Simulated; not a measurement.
# TiOs3: energies, forces and stress near the listed structure

A set of self-consistent runs on TiOs3 under further strains and shifts, other functionals, to map its energy surface near the listed cell.

Computed with an electronic-structure code (DFT PBEsol, scalar-relativistic, plane waves, PAW, unless a step's input says otherwise).

3 further runs of the same task are left out: 2 for a known fault of the program, 1 that didn't finish.

### 1 The starting structure

Symmetry: Pm-3m, No. 221, cubic system. Conventional cell: a = 3.888 Å, b = 3.888 Å, c = 3.888 Å, α = 90.00°, β = 90.00°, γ = 90.00°. Ti (site symmetry m-3m) is surrounded by 12 Os at 2.75 Å. Os (site symmetry 4/mmm) has 4 Ti at 2.75 Å and 8 Os at 2.75 Å as nearest neighbours.

Structure file:

```
Ti Os
1.0
     3.88773    0.00000    0.00000
     0.00000    3.88773    0.00000
     0.00000    0.00000    3.88773
Ti Os
1 3
Direct
  0.00000 0.00000 0.00000
  0.50000 0.50000 0.00000
  0.50000 0.00000 0.50000
  0.00000 0.50000 0.50000
```

The structure comes from the Materials Project (structure only).

### 2 A distortion that keeps the symmetry

The change: strain xx, yy, zz, yz, xz, xy = +1.3, +1.3, +1.3, +0.0, +0.0, +0.0 %.

input.yaml reads:

```yaml
crystal:
  lattice:
    - [3.9387410701, 0.0, 0.0]
    - [0.0, 3.9387410701, 0.0]
    - [0.0, 0.0, 3.9387410701]
  atoms:
    - { symbol: Ti, position: [0.0, 0.0, 0.0] }
    - { symbol: Os, position: [0.5, 0.5, 0.0] }
    - { symbol: Os, position: [0.5, 0.0, 0.5] }
    - { symbol: Os, position: [0.0, 0.5, 0.5] }
basis:
  ecutwfc: 420
kpoints:
  mp_grid: { grid: [12, 12, 12] }
hamiltonian:
  xc: pbesol
scf:
  occupations: { method: gaussian, width: 0.1 }
output:
  forces: true
  stress: true
  eigenvalues: true
  populations: true
```

Command:

```console
> dft run input.yaml --threads 1 --pin off --max-ram 1331MiB --backend cpu --events-out ev --progress --plain --runs-dir out
```

The program printed (excerpt; [...] marks lines left out):

```text
Warning: RAYON_NUM_THREADS=1 ignored (pool sized by the plan → 1); use --threads N
[...]
Pseudopotentials: kind: paw
Pseudopotential: Ti, paw, valence charge 12, recommended cutoff 420 eV (normal), Ti.paw
Pseudopotential: Os, paw, valence charge 16, recommended cutoff 420 eV (normal), Os.paw
Functional definition: PBEsol
[...]
Crystal: 4 atoms, lattice volume = 61.104 Å³
Basis set: ecut = 420 eV, 1213 PW (Γ), exchange–correlation on 54×54×54 points (8 copies of the dense FFT grid, shifted against one another)
Bands: 36, of which v1, the nominal top of the filled ones, is band 30 counted from 1 (29 counted from 0)
Symmetry: 48 space group operations
Space group: Pm-3m (ITA 221), of the structure as read, at distance tolerance 3.9e-5 Å
k-points: 84 of 1728
[...]
SCF iter   1: F=—  HF=-36227.257193 eV  |F-HF|=—  |Δ(HF+E_count)|=         —  Δρ=6.85e-3  dr2=3.12e-2  ethr=1.77e-3  ⟨swp⟩=4.3  Hψ=9353  notcnv=0
[...]
SCF iter   6: F=-36227.256130 eV  HF=-36227.256130 eV  |F-HF|=1.52e-8  |Δ(HF+E_count)|=   6.41e-8  Δρ=5.09e-6  dr2=2.05e-8  ethr=1.67e-10  ⟨swp⟩=5.5  Hψ=9681  notcnv=0
[...]
SCF converged after 6 iterations
Free energy (F): -36227.256130 eV
[...]
E sigma→0 (E₀):  -36227.240923 eV
Entropy (-TS):   -0.030413 eV (-7.603 meV/atom)
Fermi energy:    20.814247 eV
[...]
--- Forces (eV/Å), atoms counted from 1 ---
  atom   1  Ti     0.00000000     0.00000000     0.00000000
  atom   2  Os     0.00000000    -0.00000000    -0.00000000
  atom   3  Os     0.00000000    -0.00000000    -0.00000000
  atom   4  Os     0.00000000    -0.00000000    -0.00000000
[...]
--- Stress (GPa, compression-positive) ---
      -20.613104       0.000000       0.000000
        0.000000     -20.613104       0.000000
        0.000000       0.000000     -20.613104
  P = ⅓ Tr σ = -20.6131 GPa (-206.131 kbar)
--- Band table (eV; the first three rows and the last of 84) ---
[...]
--- Löwdin populations: 4 sites ---
  site symbol       q [e]
     0     Ti     11.7390
     1     Os     15.8703
     2     Os     15.8703
     3     Os     15.8703
  spilling = 0.010834 (of n_electrons = 60.000000)
```

It took 10 s on 1 thread of an x86-64 CPU, shared host; peak memory 0.45 GiB.

Site by site:

| atom | Löwdin electrons |
| --- | --- |
| Ti1 | 11.74 |
| Os2 | 15.87 |
| Os3 | 15.87 |
| Os4 | 15.87 |

The Löwdin counts miss 0.65 of the 60 electrons, which the atomic orbitals do not span, so they are no charges.

### 3 Variant: dr2_threshold 1.0e-06

Edit input.yaml of step 2 so:

```diff
@@ -18,6 +18,6 @@
   occupations: { method: gaussian, width: 0.1 }
+  convergence: { dr2_threshold: 1.0e-06 }
 output:
   forces: true
+  eigenvalues: true
   stress: true
-  eigenvalues: true
-  populations: true
```

Command:

```console
> dft run input.yaml --threads 1 --pin off --max-ram 1331MiB --backend cpu --events-out ev --progress --plain --runs-dir out
```

The program printed (excerpt; [...] marks lines left out):

```text
Warning: scf.convergence.dr2_threshold = 1e-6 eV is looser than this run's default, which is 1e-7 eV or tighter. The error in the forces grows as the threshold's square root, so leave the key out unless less accurate forces are enough
Warning: output.stress: scf.convergence.dr2_threshold = 1e-6 eV is looser than the 4e-10 eV advised for a printed stress (1e-10 eV for each atom of the cell: 4). What an SCF threshold leaves in a stress goes as its square root, and in the free energy as the threshold itself, and one [...]
Warning: RAYON_NUM_THREADS=1 ignored (pool sized by the plan → 1); use --threads N
[...]
[... 4 set-up lines as earlier in the session ...]
[...]
Crystal: 4 atoms, lattice volume = 61.104 Å³
Basis set: ecut = 420 eV, 1213 PW (Γ), exchange–correlation on 54×54×54 points (8 copies of the dense FFT grid, shifted against one another)
Bands: 36, of which v1, the nominal top of the filled ones, is band 30 counted from 1 (29 counted from 0)
[... 2 set-up lines as earlier in the session ...]
k-points: 84 of 1728
[...]
SCF iter   1: F=—  HF=-36227.257193 eV  |F-HF|=—  |Δ(HF+E_count)|=         —  Δρ=6.85e-3  dr2=3.12e-2  ethr=1.77e-3  ⟨swp⟩=4.3  Hψ=9353  notcnv=0
[...]
SCF iter   6: F=-36227.256130 eV  HF=-36227.256130 eV  |F-HF|=1.52e-8  |Δ(HF+E_count)|=   6.41e-8  Δρ=5.09e-6  dr2=2.05e-8  ethr=4.78e-10  ⟨swp⟩=3.4  Hψ=9926  notcnv=0
[...]
SCF converged after 6 iterations
Free energy (F): -36227.256130 eV
[...]
E sigma→0 (E₀):  -36227.240923 eV
Entropy (-TS):   -0.030413 eV (-7.603 meV/atom)
Fermi energy:    20.814247 eV
[...]
--- Forces (eV/Å), atoms counted from 1 ---
  atom   1  Ti     0.00000000     0.00000000     0.00000000
  atom   2  Os     0.00000000    -0.00000000     0.00000000
  atom   3  Os     0.00000000    -0.00000000     0.00000000
  atom   4  Os     0.00000000     0.00000000    -0.00000000
[...]
--- Stress (GPa, compression-positive) ---
      -20.613104       0.000000       0.000000
       -0.000000     -20.613104       0.000000
        0.000000       0.000000     -20.613104
  P = ⅓ Tr σ = -20.6131 GPa (-206.131 kbar)
--- Band table (eV; the first three rows and the last of 84) ---
[...]
```

Wall time 9.6 s (1 thread of an x86-64 CPU, shared host); peak memory 0.49 GiB.

| run | ending | energy change | pressure (GPa) | gap (eV) | force (eV/Å) | cycles | time |
| --- | --- | --- | --- | --- | --- | --- | --- |
| step 2 | converged | 0 | -20.6 | 0.00 | 0.00 | 6 | 10 s |
| variant | converged | 0.0 meV/atom | -20.6 | 0.00 | 0.00 | 6 | 9.6 s |

Energy and cycle count are those of the reference, so the change (convergence setting) left the result and the number of cycles as they were.

### 4 A change within the space group

What differs from the listed cell: strain xx, yy, zz, yz, xz, xy = +2.6, +2.6, +2.6, +0.0, +0.0, +0.0 %.

Edit input.yaml of step 2 so:

```diff
@@ -2,5 +2,5 @@
   lattice:
-    - [3.9387410701, 0.0, 0.0]
-    - [0.0, 3.9387410701, 0.0]
-    - [0.0, 0.0, 3.9387410701]
+    - [3.9881930466, 0.0, 0.0]
+    - [0.0, 3.9881930466, 0.0]
+    - [0.0, 0.0, 3.9881930466]
   atoms:
@@ -22,2 +22 @@
   eigenvalues: true
-  populations: true
```

Command:

```console
> dft run input.yaml --threads 1 --pin off --max-ram 1331MiB --backend cpu --events-out ev --progress --plain --runs-dir out
```

The program printed (excerpt; [...] marks lines left out):

```text
Warning: RAYON_NUM_THREADS=1 ignored (pool sized by the plan → 1); use --threads N
[...]
[... 4 set-up lines as earlier in the session ...]
[...]
Crystal: 4 atoms, lattice volume = 63.435 Å³
Basis set: ecut = 420 eV, 1237 PW (Γ), exchange–correlation on 54×54×54 points (8 copies of the dense FFT grid, shifted against one another)
Bands: 36, of which v1, the nominal top of the filled ones, is band 30 counted from 1 (29 counted from 0)
[... 1 set-up line as earlier in the session ...]
Space group: Pm-3m (ITA 221), of the structure as read, at distance tolerance 4.0e-5 Å
k-points: 84 of 1728
[...]
SCF iter   1: F=—  HF=-36226.896435 eV  |F-HF|=—  |Δ(HF+E_count)|=         —  Δρ=6.39e-3  dr2=2.25e-2  ethr=1.77e-3  ⟨swp⟩=4.0  Hψ=9266  notcnv=0
[...]
SCF iter   6: F=-36226.896205 eV  HF=-36226.896205 eV  |F-HF|=1.52e-8  |Δ(HF+E_count)|=   5.11e-8  Δρ=5.58e-6  dr2=2.34e-8  ethr=1.67e-10  ⟨swp⟩=5.4  Hψ=9443  notcnv=0
[...]
SCF converged after 6 iterations
Free energy (F): -36226.896205 eV
[...]
E sigma→0 (E₀):  -36226.880337 eV
Entropy (-TS):   -0.031736 eV (-7.934 meV/atom)
Fermi energy:    19.882741 eV
[...]
--- Forces (eV/Å), atoms counted from 1 ---
  atom   1  Ti     0.00000000     0.00000000    -0.00000000
  atom   2  Os     0.00000000     0.00000000     0.00000000
  atom   3  Os     0.00000000    -0.00000000    -0.00000000
  atom   4  Os     0.00000000     0.00000000    -0.00000000
[...]
--- Stress (GPa, compression-positive) ---
      -28.560480      -0.000000      -0.000000
        0.000000     -28.560480       0.000000
        0.000000       0.000000     -28.560480
  P = ⅓ Tr σ = -28.5605 GPa (-285.605 kbar)
--- Band table (eV; the first three rows and the last of 84) ---
[...]
```

Run time: 8.7 s. Hardware: 1 thread of an x86-64 CPU, shared host; peak memory 0.48 GiB.

### 5 Functional and cell changed: PBE

What differs from the listed cell: strain xx, yy, zz, yz, xz, xy = +1.9, +1.9, +1.9, +0.0, +0.0, +0.0 %.

Edit input.yaml of step 4 so:

```diff
@@ -2,5 +2,5 @@
   lattice:
-    - [3.9881930466, 0.0, 0.0]
-    - [0.0, 3.9881930466, 0.0]
-    - [0.0, 0.0, 3.9881930466]
+    - [3.9628838982, 0.0, 0.0]
+    - [0.0, 3.9628838982, 0.0]
+    - [0.0, 0.0, 3.9628838982]
   atoms:
@@ -15,3 +15,3 @@
 hamiltonian:
-  xc: pbesol
+  xc: pbe
 scf:
```

Command:

```console
> dft run input.yaml --threads 1 --pin off --max-ram 1331MiB --backend cpu --events-out ev --progress --plain --runs-dir out
```

The program printed (excerpt; [...] marks lines left out):

```text
Warning: RAYON_NUM_THREADS=1 ignored (pool sized by the plan → 1); use --threads N
[...]
[... 3 set-up lines as earlier in the session ...]
Functional definition: PBE
[...]
Crystal: 4 atoms, lattice volume = 62.235 Å³
Basis set: ecut = 420 eV, 1213 PW (Γ), exchange–correlation on 54×54×54 points (8 copies of the dense FFT grid, shifted against one another)
Bands: 36, of which v1, the nominal top of the filled ones, is band 30 counted from 1 (29 counted from 0)
[... 2 set-up lines as earlier in the session ...]
k-points: 84 of 1728
[...]
SCF iter   1: F=—  HF=-36653.606996 eV  |F-HF|=—  |Δ(HF+E_count)|=         —  Δρ=4.39e-3  dr2=6.55e-3  ethr=1.77e-3  ⟨swp⟩=4.0  Hψ=9262  notcnv=0
[...]
SCF iter   6: F=-36653.610314 eV  HF=-36653.610314 eV  |F-HF|=4.62e-9  |Δ(HF+E_count)|=   3.05e-8  Δρ=3.35e-6  dr2=7.35e-9  ethr=1.67e-10  ⟨swp⟩=5.8  Hψ=10028  notcnv=0
[...]
SCF converged after 6 iterations
Free energy (F): -36653.610314 eV
[...]
E sigma→0 (E₀):  -36653.594718 eV
Entropy (-TS):   -0.031191 eV (-7.798 meV/atom)
Fermi energy:    20.522667 eV
[...]
--- Forces (eV/Å), atoms counted from 1 ---
  atom   1  Ti     0.00000000     0.00000000     0.00000000
  atom   2  Os     0.00000000     0.00000000     0.00000000
  atom   3  Os     0.00000000    -0.00000000    -0.00000000
  atom   4  Os     0.00000000    -0.00000000     0.00000000
[...]
--- Stress (GPa, compression-positive) ---
      -16.346113       0.000000       0.000000
        0.000000     -16.346113       0.000000
        0.000000       0.000000     -16.346113
  P = ⅓ Tr σ = -16.3461 GPa (-163.461 kbar)
--- Band table (eV; the first three rows and the last of 84) ---
[...]
```

It took 8 s on 1 thread of an x86-64 CPU, shared host; peak memory 0.49 GiB.

### 6 Results

```
step                                  case  energy (meV/atom)  pressure (GPa)  largest force (eV/Å)  gap on the mesh (eV)
                  listed cell, run earlier                  0           -10.5                  0.00                  0.00
   2  a distortion that keeps the symmetry              +57.8           -20.6                  0.00                  0.00
   4       a change within the space group             +147.9           -28.6                  0.00                  0.00
   5      functional and cell changed: PBE                n/a           -16.3                  0.00                  0.00
```

Energies are counted from the listed cell, with the smearing taken to zero. Other atoms or functionals have another zero of energy (n/a). A gap of 0.00 means none on the mesh at this level.

In words: At the listed geometry the pressure is -10.5 GPa and the largest force 0.00 eV/Å: not this functional's equilibrium. No comparable point lies below the listed cell. The costliest is step 4, at 148 meV/atom. The distorted cells of the listed formula and level show no gap on the mesh. The runs treat Os without spin-orbit coupling.
